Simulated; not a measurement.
# LiPb: a tetragonal deformation path, part 2 of 2

The task, for LiPb: look for other minima along a tetragonal path.

DFT PBEsol, scalar-relativistic, plane waves, PAW. Earlier steps stand in the parts before.

**10. The same system, input altered**

Contents of input.yaml:

```yaml
crystal:
  lattice:
    - [3.7180598501, 0.0, 0.0]
    - [0.0, 3.7180598501, 0.0]
    - [0.0, 0.0, 3.1603508726]
  atoms:
    - { symbol: Li, position: [0.5, 0.5, 0.5] }
    - { symbol: Pb, position: [0.0, 0.0, 0.0] }
basis:
  ecutwfc: 420
kpoints:
  mp_grid: { grid: [16, 15, 17] }
hamiltonian:
  xc: pbesol
scf:
  occupations: { method: gaussian, width: 0.15 }
  max_iter: 100
output:
  forces: true
  eigenvalues: true
  stress: true
```

Run with:

```console
> dft run input.yaml --threads 1 --pin off --max-ram 1228MiB --backend cpu --events-out ev --progress --plain --runs-dir out
```

Log (excerpt; [...] marks lines left out):

```text
Warning: crystal.symmetry: narrowed to the stabiliser of the k-point mesh — unitary ops 16 → 8; excluded 8 operations that carry a point of the 16×15×17 mesh (shift [0, 0, 0]) off the mesh (the run samples exactly the mesh kpoints.mp_grid names, as under crystal.symmetry.detect: false, [...]
Warning: RAYON_NUM_THREADS=1 ignored (pool sized by the plan → 1); use --threads N
[...]
Pseudopotentials: kind: paw
Pseudopotential: Li, paw, valence charge 3, recommended cutoff 420 eV (normal), Li.paw
Pseudopotential: Pb, paw, valence charge 14, recommended cutoff 420 eV (normal), Pb.paw
[...]
E sigma→0 (E₀):  -11958.448590 eV
Entropy (-TS):   -0.009110 eV (-4.555 meV/atom)
Fermi energy:    8.284259 eV
[...]
--- Forces (eV/Å), atoms counted from 1 ---
  atom   1  Li     0.00000000     0.00000000     0.00000000
  atom   2  Pb    -0.00000000     0.00000000     0.00000000
[...]
--- Stress (GPa, compression-positive) ---
       -1.509114       0.000000       0.000000
        0.000000      -1.297710       0.000000
        0.000000       0.000000       4.443951
  P = ⅓ Tr σ = 0.5457 GPa (5.457 kbar)
--- Band table (eV; the first three rows and the last of 648) ---
  k-point 0: bands = ["-37.7296", "-8.8005", "-8.5188", "-8.3723", "-8.2960", "-8.2944", "-2.4117", "9.3902", "9.3909", "12.6524", "13.3306", "13.7501", "17.3854"]
[...]
```

It took 7.7 s on 1 thread of an x86-64 CPU, shared host; peak memory 0.62 GiB.

**11. Checking the result**

This run ends as converged, with warnings (symmetry narrowed by mesh). Its log warns: «crystal.symmetry: narrowed to the stabiliser of the k-point mesh — unitary ops 16 → 8; excluded 8 operations that carry a point of the 16×15×17 mesh (shift [0, 0 ...»

In the input, kpoints.mp_grid.grid is [16, 15, 17]. Unequal divisions along equivalent axes break the crystal's symmetry in the sampling.

To undo it: set kpoints.mp_grid.grid to [16, 16, 16].

```tsv
run	ending	energy change	pressure (GPa)	gap (eV)	force (eV/Å)	cycles	time
step 9	converged	0	0.6	0.00	0.00	6	6.8 s
altered	converged	+1.0 meV/atom	0.5	0.00	0.00	6	7.7 s
```

Changing the k-point mesh moves the energy by +1.0 meV/atom. The energy is not variational in the mesh, so the sign tells nothing.

**12. At ρ = 1.200**

Contents of input.yaml:

```yaml
crystal:
  lattice:
    - [3.3143288937, 0.0, 0.0]
    - [0.0, 3.3143288937, 0.0]
    - [0.0, 0.0, 3.9771946725]
  atoms:
    - { symbol: Li, position: [0.5, 0.5, 0.5] }
    - { symbol: Pb, position: [0.0, 0.0, 0.0] }
basis:
  ecutwfc: 420
kpoints:
  mp_grid: { grid: [16, 16, 16] }
hamiltonian:
  xc: pbesol
scf:
  occupations: { method: gaussian, width: 0.15 }
output:
  forces: true
  stress: true
  eigenvalues: true
```

Run with:

```console
> dft run input.yaml --threads 1 --pin off --max-ram 1228MiB --backend cpu --events-out ev --progress --plain --runs-dir out
```

Log (excerpt; [...] marks lines left out):

```text
[...]
SCF converged after 6 iterations
Free energy (F): -11958.494152 eV
[...]
E sigma→0 (E₀):  -11958.489769 eV
Entropy (-TS):   -0.008764 eV (-4.382 meV/atom)
Fermi energy:    8.236414 eV
[...]
--- Forces (eV/Å), atoms counted from 1 ---
  atom   1  Li     0.00000000    -0.00000000     0.00000000
  atom   2  Pb    -0.00000000    -0.00000000     0.00000000
[...]
--- Stress (GPa, compression-positive) ---
        0.833254       0.000000       0.000000
        0.000000       0.833254       0.000000
        0.000000       0.000000      -0.731218
  P = ⅓ Tr σ = 0.3118 GPa (3.118 kbar)
--- Band table (eV; the first three rows and the last of 405) ---
  k-point 0: bands = ["-37.7242", "-8.7319", "-8.5567", "-8.3269", "-8.3269", "-8.2757", "-2.4322", "8.1933", "11.8153", "12.0067", "12.0067", "15.9737", "16.1006"]
[...]
```

It took 4.8 s on 1 thread of an x86-64 CPU, shared host; peak memory 0.51 GiB.

**13. ρ = 0.780**

input.yaml, as its differences from that of step 12:

```diff
@@ -2,5 +2,5 @@
   lattice:
-    - [3.3143288937, 0.0, 0.0]
-    - [0.0, 3.3143288937, 0.0]
-    - [0.0, 0.0, 3.9771946725]
+    - [3.8261132213, 0.0, 0.0]
+    - [0.0, 3.8261132213, 0.0]
+    - [0.0, 0.0, 2.9843683126]
   atoms:
```

Run with:

```console
> dft run input.yaml --threads 1 --pin off --max-ram 1228MiB --backend cpu --events-out ev --progress --plain --runs-dir out
```

Log (excerpt; [...] marks lines left out):

```text
[...]
SCF converged after 6 iterations
Free energy (F): -11958.319230 eV
[...]
E sigma→0 (E₀):  -11958.315093 eV
Entropy (-TS):   -0.008276 eV (-4.138 meV/atom)
Fermi energy:    8.291113 eV
[...]
--- Forces (eV/Å), atoms counted from 1 ---
  atom   1  Li     0.00000000     0.00000000     0.00000000
  atom   2  Pb     0.00000000     0.00000000     0.00000000
[...]
--- Stress (GPa, compression-positive) ---
       -1.979197       0.000000       0.000000
        0.000000      -1.979197       0.000000
        0.000000       0.000000       9.554514
  P = ⅓ Tr σ = 1.8654 GPa (18.654 kbar)
--- Band table (eV; the first three rows and the last of 405) ---
  k-point 0: bands = ["-37.7328", "-9.0570", "-8.5247", "-8.4188", "-8.2765", "-8.2765", "-2.5505", "8.8105", "8.8105", "11.9278", "13.2905", "15.0823", "18.7892"]
[...]
```

Wall time 5.1 s (1 thread of an x86-64 CPU, shared host); peak memory 0.52 GiB.

**14. Changed: occupations.method cold, occupations.width 0.025**

input.yaml, as its differences from that of step 13:

```diff
@@ -15,6 +15,6 @@
 scf:
-  occupations: { method: gaussian, width: 0.15 }
+  occupations: { method: cold, width: 0.025 }
 output:
   forces: true
+  eigenvalues: true
   stress: true
-  eigenvalues: true
```

Run with:

```console
> dft run input.yaml --threads 1 --pin off --max-ram 1228MiB --backend cpu --events-out ev --progress --plain --runs-dir out
```

Log (excerpt; [...] marks lines left out):

```text
Warning: RAYON_NUM_THREADS=1 ignored (pool sized by the plan → 1); use --threads N
[...]
Pseudopotentials: kind: paw
Pseudopotential: Li, paw, valence charge 3, recommended cutoff 420 eV (normal), Li.paw
Pseudopotential: Pb, paw, valence charge 14, recommended cutoff 420 eV (normal), Pb.paw
Functional definition: PBEsol
[...]
Crystal: 2 atoms, lattice volume = 43.689 Å³
[...]
  atom   1  Li     0.00000000    -0.00000000     0.00000000
  atom   2  Pb    -0.00000000     0.00000000     0.00000000
[...]
--- Stress (GPa, compression-positive) ---
       -1.959250       0.000000       0.000000
        0.000000      -1.959250       0.000000
        0.000000       0.000000       9.516724
  P = ⅓ Tr σ = 1.8661 GPa (18.661 kbar)
--- Band table (eV; the first three rows and the last of 405) ---
  k-point 0: bands = ["-37.7350", "-9.0539", "-8.5234", "-8.4176", "-8.2740", "-8.2740", "-2.5494", "8.8109", "8.8109", "11.9274", "13.2906", "15.0830", "18.7891"]
[...]
```

Run time: 4.7 s. Hardware: 1 thread of an x86-64 CPU, shared host; peak memory 0.53 GiB.

```tsv
run	ending	energy change	pressure (GPa)	gap (eV)	force (eV/Å)	cycles	time
step 13	converged	0	1.9	0.00	0.00	6	5.1 s
variant	converged	0.0 meV/atom (σ→0)	1.9	0.00	0.00	6	4.7 s
```

Changing the smearing hardly moves the energy: 0.0 meV/atom.

**15. Point ρ = 1.300**

input.yaml, as its differences from that of step 13:

```diff
@@ -2,5 +2,5 @@
   lattice:
-    - [3.8261132213, 0.0, 0.0]
-    - [0.0, 3.8261132213, 0.0]
-    - [0.0, 0.0, 2.9843683126]
+    - [3.227068872, 0.0, 0.0]
+    - [0.0, 3.227068872, 0.0]
+    - [0.0, 0.0, 4.1951895335]
   atoms:
@@ -20 +20,5 @@
   eigenvalues: true
+  write_density: true
+  write_potential: true
+  elf: true
+  volumetric_format: npy
```

Run with:

```console
> dft run input.yaml --threads 1 --pin off --max-ram 1228MiB --backend cpu --events-out ev --progress --plain --runs-dir out
```

Log (excerpt; [...] marks lines left out):

```text
[...]
SCF converged after 6 iterations
Free energy (F): -11958.477266 eV
[...]
E sigma→0 (E₀):  -11958.472567 eV
Entropy (-TS):   -0.009399 eV (-4.699 meV/atom)
Fermi energy:    8.245972 eV
[...]
--- Forces (eV/Å), atoms counted from 1 ---
  atom   1  Li     0.00000000    -0.00000000     0.00000000
  atom   2  Pb     0.00000000     0.00000000     0.00000000
[...]
--- Stress (GPa, compression-positive) ---
        1.094367       0.000000       0.000000
        0.000000       1.094367       0.000000
        0.000000       0.000000       0.075712
  P = ⅓ Tr σ = 0.7548 GPa (7.548 kbar)
--- Band table (eV; the first three rows and the last of 405) ---
  k-point 0: bands = ["-37.7266", "-8.8293", "-8.5788", "-8.3121", "-8.3121", "-8.2532", "-2.5605", "7.3753", "10.9262", "12.6950", "12.6950", "16.7607", "16.7779"]
[...]
```

Wall time 6.3 s (1 thread of an x86-64 CPU, shared host); peak memory 0.52 GiB.

Density in a lattice plane of the grid's cell (edges 3.23 and 4.20 Å, at 0.000 of the third edge), which holds Pb.

Values in e/Å³, 12 rows by 10 columns:
```
 6.72  4.78  2.04  0.61  0.25  0.18  0.25  0.61  2.04  4.78
 2.40  1.79  0.87  0.36  0.18  0.14  0.18  0.36  0.87  1.79
 0.59  0.49  0.32  0.18  0.12  0.10  0.12  0.18  0.32  0.49
 0.19  0.17  0.14  0.10  0.08  0.07  0.08  0.10  0.14  0.17
 0.10  0.09  0.08  0.07  0.06  0.06  0.06  0.07  0.08  0.09
 0.08  0.07  0.07  0.06  0.05  0.05  0.05  0.06  0.07  0.07
 0.10  0.09  0.08  0.07  0.06  0.06  0.06  0.07  0.08  0.09
 0.19  0.17  0.14  0.10  0.08  0.07  0.08  0.10  0.14  0.17
 0.59  0.49  0.32  0.18  0.12  0.10  0.12  0.18  0.32  0.49
 2.40  1.79  0.87  0.36  0.18  0.14  0.18  0.36  0.87  1.79
 6.72  4.78  2.04  0.61  0.25  0.18  0.25  0.61  2.04  4.78
10.38  7.11  2.90  0.78  0.29  0.20  0.29  0.78  2.90  7.11
```
Columns run along the first of these edges and rows up along the second, over one cell in 10 and 12 even steps from the bottom left corner. Atoms in the plane (fractional): Pb at (0.00, 0.00).

ELF in the same plane.

Ten even steps from '0' (0.00) to '9' (0.41):
```
001489887778898410
113699887778899631
567999887778899976
999999988788999999
999999988888999999
999999988888999999
999999887778899999
888888776667788888
777777666666677777
666666666666666666
777777666666677777
888888776667788888
999999887778899999
999999988888999999
999999988888999999
999999988788999999
567999887778899976
113699887778899631
001489887778898410
000379877777897300
```
Columns run along the first of these edges and rows up along the second, over one cell in 18 and 20 even steps from the bottom left corner. Atoms in the plane (fractional): Pb at (0.00, 0.00).

Both are smooth fields of the valence electrons: close to the nuclei they are not physical.

**16. Point ρ = 0.920**

Contents of input.yaml:

```yaml
crystal:
  lattice:
    - [3.6212630714, 0.0, 0.0]
    - [0.0, 3.6212630714, 0.0]
    - [0.0, 0.0, 3.3315620256]
  atoms:
    - { symbol: Li, position: [0.5, 0.5, 0.5] }
    - { symbol: Pb, position: [0.0, 0.0, 0.0] }
basis:
  ecutwfc: 420
kpoints:
  mp_grid: { grid: [16, 16, 16] }
hamiltonian:
  xc: pbesol
scf:
  occupations: { method: gaussian, width: 0.15 }
output:
  forces: true
  stress: true
  eigenvalues: true
```

Run with:

```console
> dft run input.yaml --threads 1 --pin off --max-ram 1228MiB --backend cpu --events-out ev --progress --plain --runs-dir out
```

Log (excerpt; [...] marks lines left out):

```text
Warning: RAYON_NUM_THREADS=1 ignored (pool sized by the plan → 1); use --threads N
[...]
Pseudopotentials: kind: paw
Pseudopotential: Li, paw, valence charge 3, recommended cutoff 420 eV (normal), Li.paw
Pseudopotential: Pb, paw, valence charge 14, recommended cutoff 420 eV (normal), Pb.paw
Functional definition: PBEsol
[...]
Crystal: 2 atoms, lattice volume = 43.689 Å³
[...]
  atom   1  Li     0.00000000    -0.00000000    -0.00000000
  atom   2  Pb     0.00000000     0.00000000     0.00000000
[...]
--- Stress (GPa, compression-positive) ---
       -0.845949       0.000000       0.000000
        0.000000      -0.845949       0.000000
        0.000000       0.000000       1.354189
  P = ⅓ Tr σ = -0.1126 GPa (-1.126 kbar)
--- Band table (eV; the first three rows and the last of 405) ---
  k-point 0: bands = ["-37.7373", "-8.6565", "-8.5384", "-8.3440", "-8.3081", "-8.3081", "-2.3321", "9.9462", "9.9462", "11.8964", "13.3246", "14.2146", "15.9171"]
[...]
```

Wall time 4.7 s (1 thread of an x86-64 CPU, shared host); peak memory 0.53 GiB.

**17. Changed: scf.algorithm direct_min**

input.yaml, as its differences from that of step 16:

```diff
@@ -16,5 +16,6 @@
   occupations: { method: gaussian, width: 0.15 }
+  algorithm: direct_min
 output:
   forces: true
+  eigenvalues: true
   stress: true
-  eigenvalues: true
```

Run with:

```console
> dft run input.yaml --threads 1 --pin off --max-ram 1228MiB --backend cpu --events-out ev --progress --plain --runs-dir out
```

Log (excerpt; [...] marks lines left out):

```text
Warning: RAYON_NUM_THREADS=1 ignored (pool sized by the plan → 1); use --threads N
[...]
Pseudopotentials: kind: paw
Pseudopotential: Li, paw, valence charge 3, recommended cutoff 420 eV (normal), Li.paw
Pseudopotential: Pb, paw, valence charge 14, recommended cutoff 420 eV (normal), Pb.paw
Functional definition: PBEsol
[...]
Crystal: 2 atoms, lattice volume = 43.689 Å³
[...]
  atom   1  Li    -0.00000000    -0.00000000    -0.00000000
  atom   2  Pb    -0.00000000     0.00000000     0.00000000
[...]
--- Stress (GPa, compression-positive) ---
       -0.846214       0.000000       0.000000
        0.000000      -0.846214       0.000000
        0.000000       0.000000       1.353977
  P = ⅓ Tr σ = -0.1128 GPa (-1.128 kbar)
--- Band table (eV; the first three rows and the last of 405) ---
  k-point 0: bands = ["-37.7370", "-8.6572", "-8.5391", "-8.3447", "-8.3088", "-8.3088", "-2.3323", "9.9461", "9.9461", "11.8963", "13.3246", "14.2145", "15.9170"]
[...]
```

It took 11 s on 1 thread of an x86-64 CPU, shared host; peak memory 0.72 GiB.

```tsv
run	ending	energy change	pressure (GPa)	gap (eV)	force (eV/Å)	cycles	time
step 16	converged	0	-0.1	0.00	0.00	6	4.7 s
variant	converged	0.0 meV/atom	-0.1	0.00	0.00	4	11 s
```

With the changed solver the energy agrees within 0.5 meV/atom. Cost: 4 SCF cycles against 6, 11 s against 4.7 s.

**18. ρ = 1.100**

input.yaml, as its differences from that of step 16:

```diff
@@ -2,5 +2,5 @@
   lattice:
-    - [3.6212630714, 0.0, 0.0]
-    - [0.0, 3.6212630714, 0.0]
-    - [0.0, 0.0, 3.3315620256]
+    - [3.4118646163, 0.0, 0.0]
+    - [0.0, 3.4118646163, 0.0]
+    - [0.0, 0.0, 3.7530510779]
   atoms:
```

Run with:

```console
> dft run input.yaml --threads 1 --pin off --max-ram 1228MiB --backend cpu --events-out ev --progress --plain --runs-dir out
```

Log (excerpt; [...] marks lines left out):

```text
Warning: RAYON_NUM_THREADS=1 ignored (pool sized by the plan → 1); use --threads N
[...]
Pseudopotentials: kind: paw
Pseudopotential: Li, paw, valence charge 3, recommended cutoff 420 eV (normal), Li.paw
Pseudopotential: Pb, paw, valence charge 14, recommended cutoff 420 eV (normal), Pb.paw
Functional definition: PBEsol
[...]
Crystal: 2 atoms, lattice volume = 43.689 Å³
[...]
  atom   1  Li     0.00000000    -0.00000000     0.00000000
  atom   2  Pb     0.00000000     0.00000000     0.00000000
[...]
--- Stress (GPa, compression-positive) ---
        0.261567       0.000000       0.000000
        0.000000       0.261567       0.000000
        0.000000       0.000000      -0.736403
  P = ⅓ Tr σ = -0.0711 GPa (-0.711 kbar)
--- Band table (eV; the first three rows and the last of 405) ---
  k-point 0: bands = ["-37.7366", "-8.6484", "-8.5459", "-8.3267", "-8.3267", "-8.2982", "-2.3396", "9.2318", "11.2950", "11.2950", "12.9007", "15.1660", "15.4240"]
[...]
```

Wall time 4.8 s (1 thread of an x86-64 CPU, shared host); peak memory 0.52 GiB.

**19. Changing settings: xc_grid 1**

input.yaml, as its differences from that of step 18:

```diff
@@ -10,2 +10,3 @@
   ecutwfc: 420
+  xc_grid: 1
 kpoints:
@@ -18,3 +19,3 @@
   forces: true
+  eigenvalues: true
   stress: true
-  eigenvalues: true
```

Run with:

```console
> dft run input.yaml --threads 1 --pin off --max-ram 1228MiB --backend cpu --events-out ev --progress --plain --runs-dir out
```

Log (excerpt; [...] marks lines left out):

```text
Warning: RAYON_NUM_THREADS=1 ignored (pool sized by the plan → 1); use --threads N
[...]
Pseudopotentials: kind: paw
Pseudopotential: Li, paw, valence charge 3, recommended cutoff 420 eV (normal), Li.paw
Pseudopotential: Pb, paw, valence charge 14, recommended cutoff 420 eV (normal), Pb.paw
Functional definition: PBEsol
[...]
Crystal: 2 atoms, lattice volume = 43.689 Å³
Basis set: ecut = 420 eV, 865 PW (Γ)
[...]
  atom   1  Li     0.00000000     0.00000000     0.00000000
  atom   2  Pb    -0.00000000     0.00000000     0.00000000
[...]
--- Stress (GPa, compression-positive) ---
        0.261770       0.000000       0.000000
        0.000000       0.261770       0.000000
        0.000000       0.000000      -0.736740
  P = ⅓ Tr σ = -0.0711 GPa (-0.711 kbar)
--- Band table (eV; the first three rows and the last of 405) ---
  k-point 0: bands = ["-37.7366", "-8.6484", "-8.5459", "-8.3267", "-8.3267", "-8.2982", "-2.3396", "9.2318", "11.2950", "11.2950", "12.9007", "15.1660", "15.4240"]
[...]
```

Run time: 4.8 s. Hardware: 1 thread of an x86-64 CPU, shared host; peak memory 0.52 GiB.

```tsv
run	ending	energy change	pressure (GPa)	gap (eV)	force (eV/Å)	cycles	time
step 18	converged	0	-0.1	0.00	0.00	6	4.8 s
variant	converged	0.0 meV/atom	-0.1	0.00	0.00	6	4.8 s
```

Changing the numerical grids hardly moves the energy: 0.0 meV/atom.

**20. Results of the scan**

Collected from the runs (energy zero: the undisturbed cell):

```tsv
ρ	ΔE (meV/atom)	pressure (GPa)	space group
0.707	247.8	4.8	P4/mmm
0.780	104.0	1.9	P4/mmm
0.850	36.0	0.6	P4/mmm
0.920	4.9	-0.1	P4/mmm
1.000	0.0	-0.3	Pm-3m
1.100	4.9	-0.1	P4/mmm
1.200	16.5	0.3	P4/mmm
1.300	25.0	0.8	P4/mmm
1.414	39.9	1.5	P4/mmm
```

**21. What came out**

The summary covers parts 1 to 2.

| quantity | value |
| --- | --- |
| highest point | 247.8 meV/atom at ρ = 0.707 |
| step 3, run with xc lda, lower_state_search standard, dr2_threshold 1.0e-11, ecutwfc left out (against step 2) | converged; the pressure goes from -0.3 to -1.9 GPa |
| step 6, run with occupations.method tetrahedron_uncorrected, width left out (against step 5) | +27.7 meV/atom |
| step 8, run with occupations.method tetrahedron_uncorrected, dr2_threshold 1.0e-06, width left out (against step 7) | +27.6 meV/atom |
| step 10, run with mp_grid.grid [16, 15, 17] (against step 9) | converged, 6 SCF cycles |
| step 14, run with occupations.method cold, occupations.width 0.025 (against step 13) | 0.0 meV/atom |
| step 17, run with scf.algorithm direct_min (against step 16) | 0.0 meV/atom |

What this shows: No sampled point lies below the undisturbed cell. No further minimum shows among the sampled points. The runs treat Pb without spin-orbit coupling.

Hardware used for the timed runs behind this: one thread of Arm Neoverse V1 (where recorded). Some machines were shared with other jobs. The program was a development build.
